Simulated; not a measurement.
Crystal: CuAs2.

```xyz
6
Lattice="-3.0873 3.0873 2.6470 3.0873 -3.0873 2.6470 3.0873 3.0873 -2.6470" Properties=species:S:1:pos:R:3 pbc="T T T"
As   -0.9128    2.1745    2.6470
As    0.9128    2.1745    0.0000
As    2.1745    0.9128    2.6470
As    4.0000    0.9128    0.0000
Cu    0.0000    0.0000    1.3235
Cu    0.0000    0.0000    3.9705
```

The cell comes from a database or a generator and needn't be the stable form of this composition.

```yaml
Program: an electronic-structure code
Task: single point
Functional: PBE
Potentials_or_basis: built-in PAW
Cutoff: "420 eV (not typed: the program's choice for these potentials)"
k_mesh: 7 × 7 × 7
Occupations: fermi-dirac, width 0.05 eV
Spin: no spin polarisation
```

On this cell: pressure 0.5 GPa; largest force 0.150 eV/Å; band gap on the k mesh none (metal or under the smearing width).

The same run follows on a disturbed copy (atoms moved at random, drawn with an rms of 0.05 Å):

```xyz
6
Lattice="-3.0873 3.0873 2.6470 3.0873 -3.0873 2.6470 3.0873 3.0873 -2.6470" Properties=species:S:1:pos:R:3 pbc="T T T"
As   -0.9320    2.2192    2.6572
As    0.8837    2.2187   -0.0298
As    2.1763    0.9466    2.5730
As    3.9295    0.9285   -0.0342
Cu    0.0168   -0.0382    1.3424
Cu    0.0264    0.0101    3.9502
```

Task: What does the disturbed cell give?

Result: The energy (extrapolated to zero smearing) moves by +1.6 meV/atom; pressure 0.9 GPa; largest force 0.217 eV/Å; band gap on the k mesh none (metal or under the smearing width).

Forces in eV/Å, atoms in the order of the input:
```
As   0.019 -0.049 -0.022
As  -0.068 -0.003 -0.057
As   0.020 -0.076  0.004
As   0.174 -0.043  0.121
Cu  -0.112  0.105 -0.139
Cu  -0.033  0.066  0.093
```

Stress tensor (GPa, compression positive):
```
1.33 0.07 0.08
0.07 1.14 0.02
0.08 0.02 0.34
```

Time and hardware: of two timed runs behind this (PBE single point; inputs of 6 atoms), the shorter needed 11 s of wall time and the longer 86 s, on 2 threads of Arm Neoverse V1. Launch command: `dft run input.yaml --threads 2 --pin off --max-ram 5120MiB --backend cpu --events-out ev --progress --plain --runs-dir out`. The hosts were shared, so the times are rough. The program was a development build.
